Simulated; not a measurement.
# MoRu (P-6m2): notebook

One crystal, MoRu, is run at these levels: PBEsol; tasks: relaxation of cell and atoms.

All numbers are computed with an electronic-structure code; they aren't measurements. Logs are shortened: lines on timing, memory, paths and dates and some standing lists are left out, and cuts for length are marked.

### Step 1. The crystal as given

It takes space group P-6m2 (No. 187, hexagonal). The conventional cell has a = 2.777 Å, b = 2.777 Å, c = 4.464 Å, α = 90.00°, β = 90.00°, γ = 120.00°. Ru (site symmetry -6m2) is surrounded by 6 Mo at 2.75 Å and 6 Ru at 2.78 Å. Around Mo (site symmetry -6m2) lie 6 Ru at 2.75 Å and 6 Mo at 2.78 Å.

The cell comes from a database or a generator and needn't be the stable form of this composition.

### Step 2. Relaxation of cell and atoms, PBEsol

input.yaml reads:

```yaml
crystal:
  lattice:
    - [2.777414796, 0.0, 0.0]
    - [-1.388707398, 2.4053117702, 0.0]
    - [0.0, 0.0, 4.463707]
  atoms:
    - { symbol: Ru, position: [0.3333333333, 0.6666666667, 0.5] }
    - { symbol: Mo, position: [0.6666666667, 0.3333333333, 0.0] }
hamiltonian:
  xc: pbesol
  pseudopotentials: { kind: paw }
kpoints:
  mp_grid: { grid: [11, 11, 6] }
scf:
  occupations: { method: fermi_dirac, width: 0.05 }
output:
  forces: true
  stress: true
  eigenvalues: true
  write_density: true
  write_potential: true
  elf: true
  volumetric_format: npy
relax:
  f_tol: 0.01
  max_steps: 40
  cell: { stress_tol: 0.05 }
```

Potentials or basis: built-in PAW.

Launch:

```console
dft run input.yaml --threads 2 --pin off --max-ram 5632MiB --backend cpu --events-out ev --progress --plain --runs-dir out
```

What it wrote:

```text
Warning: RAYON_NUM_THREADS=2 ignored (pool sized by the plan → 2); use --threads N
Engine: dft, aarch64-unknown-linux-gnu
Pseudopotentials: kind: paw
Pseudopotential: Ru, paw, valence charge 16, recommended cutoff 420 eV (normal), Ru.paw
Pseudopotential: Mo, paw, valence charge 14, recommended cutoff 420 eV (normal), Mo.paw
Functional definition: PBEsol
  exchange = pbesol_x
  correlation = pbesol_c
Crystal: 2 atoms, lattice volume = 29.820 Å³
Basis set: ecut = 420 eV, 579 PW (Γ), exchange–correlation on 40×40×60 points (8 copies of the dense FFT grid, shifted against one another)
Bands: 19, of which v1, the nominal top of the filled ones, is band 15 counted from 1 (14 counted from 0)
Symmetry: 12 space group operations
Space group: P-6m2 (ITA 187), of the structure as read, at distance tolerance 3.1e-5 Å
k-points: 64 of 726 (time reversal used)
Non-local potential: Ru, projectors of the file, l = 0: 3, l = 1: 2, l = 2: 2, l = 3: 1
Non-local potential: Mo, projectors of the file, l = 0: 3, l = 1: 2, l = 2: 2, l = 3: 1
PAW form: soft (Blöchl's): semilocal exchange-correlation on the pseudo side does not see the compensation charge
PAW frozen core: Ru, regenerated for the run's functional, and the local potential with it (the file was generated under x = pbe(κ = 0.804, μ = 0.2195149727645171), c = pbe(β = 0.06672455060314922))
PAW frozen core: Mo, regenerated for the run's functional, and the local potential with it (the file was generated under x = pbe(κ = 0.804, μ = 0.2195149727645171), c = pbe(β = 0.06672455060314922))
PAW one-centre angular grid: Ru, 590 points (default); XC on 64 Gauss nodes
PAW one-centre angular grid: Mo, 590 points (default); XC on 64 Gauss nodes
Initial density: superposition of atomic densities (neutral atoms: chi_scale 0, normalization atom), corrected by the library's trained network
Initial wavefunctions: pseudopotential atomic-orbital guess
Functional: x = pbesol(κ = 0.804, μ = 0.12345679012345678), c = pbesol(β = 0.046)
SCF iter   1: F=—  HF=-10713.797411 eV  |F-HF|=—  |Δ(HF+E_count)|=         —  Δρ=1.03e-2  dr2=2.84e-2  ethr=1.77e-3  ⟨swp⟩=5.2  Hψ=5068  notcnv=0
preconditioner: auto → none  [metal: Δε(μ)=0.024 eV  Ē_g=4.954 eV  σ=0.050 eV  W_gap=0.12  n_scr=8 (ndim 8)  ℏωp=25.4 eV  f_vac=0.000  D(μ)=2.38/eV (n_scr^D=22)  sad-step TF]
SCF iter   2: F=—  HF=-10713.796312 eV  |F-HF|=—  |Δ(HF+E_count)|=   1.10e-3  Δρ=6.34e-3  dr2=1.85e-2  ethr=9.47e-5  ⟨swp⟩=1.6  Hψ=1796  notcnv=0
SCF iter   3: F=—  HF=-10713.794776 eV  |F-HF|=—  |Δ(HF+E_count)|=   1.54e-3  Δρ=7.97e-4  dr2=1.47e-4  ethr=6.17e-5  ⟨swp⟩=1.0  Hψ=1215  notcnv=0
SCF iter   4: F=—  HF=-10713.794767 eV  |F-HF|=—  |Δ(HF+E_count)|=   8.97e-6  Δρ=3.03e-4  dr2=3.10e-5  ethr=4.92e-7  ⟨swp⟩=2.2  Hψ=2202  notcnv=0
SCF iter   5: F=—  HF=-10713.794774 eV  |F-HF|=—  |Δ(HF+E_count)|=   7.45e-6  Δρ=7.29e-5  dr2=1.22e-6  ethr=1.03e-7  ⟨swp⟩=2.0  Hψ=1999  notcnv=0
SCF iter   6: F=-10713.794774 eV  HF=-10713.794774 eV  |F-HF|=4.27e-9  |Δ(HF+E_count)|=   1.70e-8  Δρ=8.95e-6  dr2=9.78e-9  ethr=3.33e-10  ⟨swp⟩=8.7  Hψ=8585  notcnv=0
SCF 1 converged in 6 iterations: F = -10713.794774 eV  dr2 = 9.78e-9
relax step   1: F+E_penalty+E_count = -10713.79477433 eV  Δ(F+E_penalty+E_count) = +0.000e0 eV  max|allowed force component| = 2.082e-17 eV/Å  Δτ_max = 0.0000 Å  P = -11.303 GPa  Ω = 29.820 Å³  (6 SCF iters, dr2 threshold 1.00e-7 eV, accepted)
Crystal: 2 atoms, lattice volume = 26.667 Å³
Basis set: ecut = 420 eV, 537 PW (Γ), exchange–correlation on 40×40×60 points (8 copies of the dense FFT grid, shifted against one another)
Initial density: handed on by an earlier stage of this run
Initial wavefunctions: those handed on with the density
iter 1 solved again at ethr=5.40e-4 eV; its pass at ethr=3.10e-3 eV (dr2=1.62e-1 eV) is discarded
SCF iter   1: F=—  HF=-10713.708192 eV  |F-HF|=—  |Δ(HF+E_count)|=         —  Δρ=1.66e-2  dr2=1.61e-1  ethr=5.40e-4  ⟨swp⟩=1.3  Hψ=6784  notcnv=0
preconditioner: auto → none  [metal: Δε(μ)=0.020 eV  Ē_g=5.675 eV  σ=0.050 eV  W_gap=0.10  n_scr=8 (ndim 8)  ℏωp=26.9 eV  f_vac=0.000  D(μ)=2.10/eV (n_scr^D=22)]
SCF iter   2: F=—  HF=-10713.697504 eV  |F-HF|=—  |Δ(HF+E_count)|=   1.07e-2  Δρ=5.96e-3  dr2=1.97e-2  ethr=5.36e-4  ⟨swp⟩=1.9  Hψ=1334  notcnv=0
SCF iter   3: F=—  HF=-10713.696290 eV  |F-HF|=—  |Δ(HF+E_count)|=   1.21e-3  Δρ=8.50e-4  dr2=2.23e-4  ethr=6.55e-5  ⟨swp⟩=1.0  Hψ=1217  notcnv=0
SCF iter   4: F=—  HF=-10713.696280 eV  |F-HF|=—  |Δ(HF+E_count)|=   1.02e-5  Δρ=2.13e-4  dr2=4.47e-6  ethr=7.45e-7  ⟨swp⟩=2.0  Hψ=1878  notcnv=0
[... 36 lines left out ...]
iter 3 did not close the SCF: its close was put off for the readings that it lacked (scf_convergence_deferred on its scf_iter line)
SCF iter   3: F=-10713.839821 eV  HF=-10713.839821 eV  |F-HF|=1.05e-8  |Δ(HF+E_count)|=   2.93e-8  Δρ=5.18e-6  dr2=1.23e-8  ethr=1.33e-9  ⟨swp⟩=1.0  Hψ=1217  notcnv=0
iter 4 did not close the SCF: its close was put off for the readings that it lacked (scf_convergence_deferred on its scf_iter line)
SCF iter   4: F=-10713.839821 eV  HF=-10713.839821 eV  |F-HF|=1.42e-10  |Δ(HF+E_count)|=   1.42e-9  Δρ=1.15e-6  dr2=2.71e-10  ethr=4.09e-11  ⟨swp⟩=2.1  Hψ=1702  notcnv=0
iter 5 did not close the SCF: its close was put off for the readings that it lacked (scf_convergence_deferred on its scf_iter line)
SCF iter   5: F=-10713.839821 eV  HF=-10713.839821 eV  |F-HF|=1.82e-12  |Δ(HF+E_count)|=  3.09e-11  Δρ=2.45e-7  dr2=6.00e-12  ethr=1.00e-12  ⟨swp⟩=2.2  Hψ=2055  notcnv=0
SCF iter   6: F=-10713.839821 eV  HF=-10713.839821 eV  |F-HF|=3.64e-12  |Δ(HF+E_count)|=  1.82e-12  Δρ=4.98e-8  dr2=2.08e-13  ethr=1.00e-12  ⟨swp⟩=3.9  Hψ=4846  notcnv=0
SCF 5 converged in 6 iterations: F = -10713.839821 eV  dr2 = 2.08e-13
relax step   5: F+E_penalty+E_count = -10713.83982123 eV  Δ(F+E_penalty+E_count) = -2.467e-6 eV  max|allowed force component| = 1.619e-17 eV/Å  Δτ_max = 0.0000 Å  P = +0.003 GPa  Ω = 28.625 Å³  energy of the carried Pulay correction = +2.380e-4 eV  (6 SCF iters, accepted)
Initial wavefunctions: pseudopotential atomic-orbital guess (no wavefunctions were taken with the density)
iter 1 solved again at ethr=3.80e-8 eV; its pass at ethr=3.10e-3 eV (dr2=1.14e-5 eV) is discarded
SCF iter   1: F=—  HF=-10713.839534 eV  |F-HF|=—  |Δ(HF+E_count)|=         —  Δρ=7.84e-5  dr2=2.58e-7  ethr=3.80e-8  ⟨swp⟩=3.0  Hψ=8694  notcnv=0
preconditioner: auto → none  [metal: Δε(μ)=0.031 eV  Ē_g=5.215 eV  σ=0.050 eV  W_gap=0.15  n_scr=8 (ndim 8)  ℏωp=26.0 eV  f_vac=0.000  D(μ)=2.41/eV (n_scr^D=34)]
SCF iter   2: F=—  HF=-10713.839555 eV  |F-HF|=—  |Δ(HF+E_count)|=   2.13e-5  Δρ=3.66e-5  dr2=4.95e-8  ethr=8.58e-10  ⟨swp⟩=2.4  Hψ=2184  notcnv=0
SCF iter   3: F=—  HF=-10713.839555 eV  |F-HF|=—  |Δ(HF+E_count)|=   1.81e-8  Δρ=5.23e-6  dr2=2.26e-9  ethr=1.65e-10  ⟨swp⟩=2.2  Hψ=2193  notcnv=0
SCF iter   4: F=—  HF=-10713.839555 eV  |F-HF|=—  |Δ(HF+E_count)|=  2.55e-10  Δρ=1.04e-6  dr2=6.86e-11  ethr=7.54e-12  ⟨swp⟩=2.0  Hψ=2181  notcnv=0
iter 5 did not close the SCF: its close was put off for the readings that it lacked (scf_convergence_deferred on its scf_iter line)
SCF iter   5: F=-10713.839555 eV  HF=-10713.839555 eV  |F-HF|=7.28e-12  |Δ(HF+E_count)|=  4.73e-11  Δρ=1.68e-7  dr2=8.14e-12  ethr=1.00e-12  ⟨swp⟩=1.0  Hψ=1216  notcnv=0
SCF iter   6: F=-10713.839555 eV  HF=-10713.839555 eV  |F-HF|=0.00e0  |Δ(HF+E_count)|=  3.64e-12  Δρ=1.89e-8  dr2=4.94e-14  ethr=1.00e-12  ⟨swp⟩=3.9  Hψ=4919  notcnv=0
SCF 6 converged in 6 iterations: F = -10713.839555 eV  dr2 = 4.94e-14
relax step   6: F+E_penalty+E_count = -10713.83955531 eV  Δ(F+E_penalty+E_count) = +2.659e-4 eV  max|allowed force component| = 1.503e-17 eV/Å  Δτ_max = 0.0000 Å  P = +0.013 GPa  Ω = 28.625 Å³  stress off target by 1.92e-2 GPa  SCF on the basis re-selected at this cell (its energy is not comparable with the rows above)  (6 SCF iters)
basis re-selected at this cell: Δ(F+E_penalty+E_count) = +2.659e-4 eV, ΔP = +0.010 GPa vs the last step (what re-selecting the basis moved, of the pressure what is left beyond the Pulay correction that the steps carried, after the strain that the cell walked since its last selection, with what the two solves' SCF thresholds leave and, on support functions, any second-order correction that the steps lacked; it is no measure of the basis error at this ecutwfc). This SCF's stress stands 1.92e-2 GPa from its target on what of the cell is left free (relax.cell.stress_tol is 5.00e-2 GPa) and its largest allowed force component is 1.50e-17 eV/Å (relax.f_tol is 1.00e-2 eV/Å): within both
SCF converged after 6 iterations
Free energy (F): -10713.839555 eV
Harris-Foulkes:  -10713.839555 eV  (|F-HF|=0.00e0)
Internal energy: -10713.820610 eV  (E = F + TS)
E sigma→0 (E₀):  -10713.830083 eV
Entropy (-TS):   -0.018945 eV (-9.473 meV/atom)
Fermi energy:    22.182600 eV
--- Per-component energies (eV) ---
  E_band       = -99.597592
  E_kinetic    = 957.585646
  E_local      = -2059.265999  (includes V_loc(G=0)·N_el)
  E_nonlocal   = 489.978318
  E_hartree    = 674.184962
  E_xc         = -372.632249
  E_vxc        = -468.161383  (∫ρ·V_xc dr)
  E_paw        = -6543.583485  (= ΣΔE_a)
  E_vpaw       = -368.103940  (= ΣTr[D̂ρ^β])
  E_aug_tail   = -0.000159  (compensation charges beyond the density's cutoff)
  E_ewald      = -3860.550240
  E_core_change = 0.462595  (= ΣΔE_core)
  E_smearing   = -0.018945  (= −TS)
  E_closure    = 0.000000  (closes the sum)
  Σ components = -10713.839555   (vs F -10713.839555, Δ=0.00e0)
--- Forces (eV/Å), atoms counted from 1 ---
  atom   1  Ru    -0.00000000    -0.00000000     0.00000000
  atom   2  Mo     0.00000000     0.00000000    -0.00000000
  max |Σ_I F_I| component: 9.25e-18 eV/Å
--- Stress (GPa, compression-positive) ---
        0.019202       0.000000      -0.000000
        0.000000       0.019202      -0.000000
       -0.000000      -0.000000       0.000064
  P = ⅓ Tr σ = 0.0128 GPa (0.128 kbar)
--- Band table (eV; the first three rows and the last of 64) ---
  k-point 0: bands = ["-50.2283", "-38.4122", "-20.2804", "-19.9121", "-19.9121", "-12.5297", "-11.7837", "-11.7837", "14.8868", "16.7889", "20.2857", "20.2857", "20.8023", "21.7747", "21.7747", "21.8548", "21.8548", "23.9815", "25.2476"]
  k-point 1: bands = ["-50.2282", "-38.4132", "-20.2683", "-19.9119", "-19.9119", "-12.5527", "-11.7841", "-11.7841", "15.1935", "16.8844", "20.1988", "20.1988", "20.6305", "21.3603", "21.3603", "22.4276", "22.4276", "23.1502", "25.2695"]
  k-point 2: bands = ["-50.2279", "-38.4152", "-20.2439", "-19.9116", "-19.9116", "-12.5990", "-11.7850", "-11.7850", "15.9883", "17.0685", "20.0926", "20.0926", "20.2424", "20.9766", "20.9766", "21.5903", "23.1653", "23.1653", "25.1980"]
  k-point 63: bands = ["-50.1274", "-38.1752", "-20.4348", "-20.3048", "-20.1462", "-12.8113", "-12.5634", "-12.3506", "18.1114", "18.1417", "18.9145", "19.1300", "20.0589", "20.8579", "22.1581", "22.5393", "24.4464", "25.5364", "30.1595"]
--- Relaxed structure (5 steps of the walk, 4 accepted, 1 SCFs on fresh bases) ---
  F+E_penalty+E_count = -10713.83955531 eV   max|allowed force component| = 1.503e-17 eV/Å   (the final SCF, on the basis selected at the relaxed cell)
  cell:  # Å, volume = 28.6253 Å³
    - [2.7458812312946947, 9.199778223976684e-34, -2.299944555994171e-34]
    - [-1.3729406156473474, 2.3780029020760995, -1.301516902789266e-18]
    - [-3.696343314996264e-34, -2.4153168755901048e-18, 4.38385455390749]
  atoms:
    - { symbol: Ru, position: [0.3333333333333333, 0.6666666666666666, 0.5000000000000001] }
    - { symbol: Mo, position: [0.6666666666666666, 0.33333333333333326, -3.1296361596292583e-34] }
```

It took 12 s on 2 threads of Arm Neoverse V2, shared host; peak memory 0.34 GiB.

Results:

| Quantity | Value |
| --- | --- |
| Free energy | -10713.8396 eV |
| Relaxed volume | 14.31 Å³/atom |
| Relaxed cell | a = 2.746 Å, b = 2.746 Å, c = 4.384 Å, α = 90.00°, β = 90.00°, γ = 120.00° |
| Space group after relaxing (to 0.05 Å) | P-6m2 (No. 187) |
| Energy gained by relaxing | 22.4 meV/atom |
| Ionic steps | 5 |
| Pressure after relaxing | 0.0 GPa |
| Band gap on the k mesh | none (metal or under the smearing width) |

The path:
| step | energy change (eV) | largest force (eV/Å) | volume (Å³) |
| --- | --- | --- | --- |
| 1 | 0.0000 | 0.0000 | 29.82 |
| 2 | -0.0443 | 0.0000 | 28.76 |
| 3 | -0.0450 | 0.0000 | 28.61 |
| 4 | -0.0450 | 0.0000 | 28.63 |
| 5 | -0.0448 | 0.0000 | 28.63 |

Final structure:
```
Ru Mo
1.0
     2.74588    0.00000    0.00000
    -1.37294    2.37800    0.00000
     0.00000    0.00000    4.38385
Ru Mo
1 1
Cartesian
  0.0000 1.5853 2.1919
  1.3729 0.7927 0.0000
```

Levels at points of the mesh, in eV from the Fermi level:
| k point | band 12 | band 13 | band 14 | band 15 | band 16 | band 17 | band 18 | band 19 |
| --- | --- | --- | --- | --- | --- | --- | --- | --- |
| (0.00, 0.00, 0.00) | -1.90 | -1.38 | -0.41 | -0.41 | -0.33 | -0.33 | 1.80 | 3.06 |
| (0.00, 0.00, -0.50) | -2.11 | -2.11 | -1.40 | -1.38 | -1.38 | 1.40 | 1.40 | 2.88 |

Caveat: the plane-wave basis is chosen anew once the cell has moved, so the energies of steps on either side of that aren't comparable; the PAW data sets come from PBE, with cores solved anew for the run's functional, which leaves a small shift of forces and pressure.

### Step 3. Relaxation of cell and atoms, PBEsol, target pressure 2 GPa, at which the enthalpy is minimised

input.yaml, as its differences from that of step 2:

```diff
@@ -19,6 +19,2 @@
   eigenvalues: true
-  write_density: true
-  write_potential: true
-  elf: true
-  volumetric_format: npy
 relax:
@@ -26,2 +22,2 @@
   max_steps: 40
-  cell: { stress_tol: 0.05 }
+  cell: { stress_tol: 0.05, p_target: 2.0 }
```

Potentials or basis: built-in PAW.

Launch:

```console
dft run input.yaml --threads 2 --pin off --max-ram 5632MiB --backend cpu --events-out ev --progress --plain --runs-dir out
```

It took 12 s on 2 threads of Arm Neoverse V2, shared host; peak memory 0.34 GiB.

Results (log left out):

```yaml
Free_energy: -10713.8384 eV
Relaxed_volume: 14.22 Å³/atom
Relaxed_cell: a = 2.740 Å, b = 2.740 Å, c = 4.375 Å, α = 90.00°, β = 90.00°, γ = 120.00°
Space_group_after_relaxing_to_0.05_Å: P-6m2 (No. 187)
Energy_change_on_relaxing_the_enthalpy_is_what_falls: -21.8 meV/atom
Ionic_steps: 5
Pressure_after_relaxing: 2.0 GPa
Band_gap_on_the_k_mesh: none (metal or under the smearing width)
```

Step by step:
```tsv
step	energy change (eV)	largest force (eV/Å)	volume (Å³)
1	0.0000	0.0000	29.82
2	-0.0450	0.0000	28.63
3	-0.0437	0.0000	28.42
4	-0.0439	0.0000	28.44
5	-0.0436	0.0000	28.44
```

Final structure:
```yaml
crystal:
  lattice:
    - [2.73976, 0.00000, 0.00000]
    - [-1.36988, 2.37270, 0.00000]
    - [0.00000, 0.00000, 4.37485]
  atoms:
    - { symbol: Ru, position: [0.33333, 0.66667, 0.50000] }
    - { symbol: Mo, position: [0.66667, 0.33333, 0.00000] }
```

Levels at points of the mesh, in eV from the Fermi level:
| k point | band 13 | band 14 | band 15 | band 16 | band 17 | band 18 |
| --- | --- | --- | --- | --- | --- | --- |
| (0.00, 0.00, 0.00) | -1.40 | -0.41 | -0.41 | -0.33 | -0.33 | 1.82 |
| (0.00, 0.00, -0.50) | -2.13 | -1.42 | -1.39 | -1.39 | 1.41 | 1.41 |

Caveat: the plane-wave basis is chosen anew once the cell has moved, so the energies of steps on either side of that aren't comparable; the PAW data sets come from PBE, with cores solved anew for the run's functional, which leaves a small shift of forces and pressure.
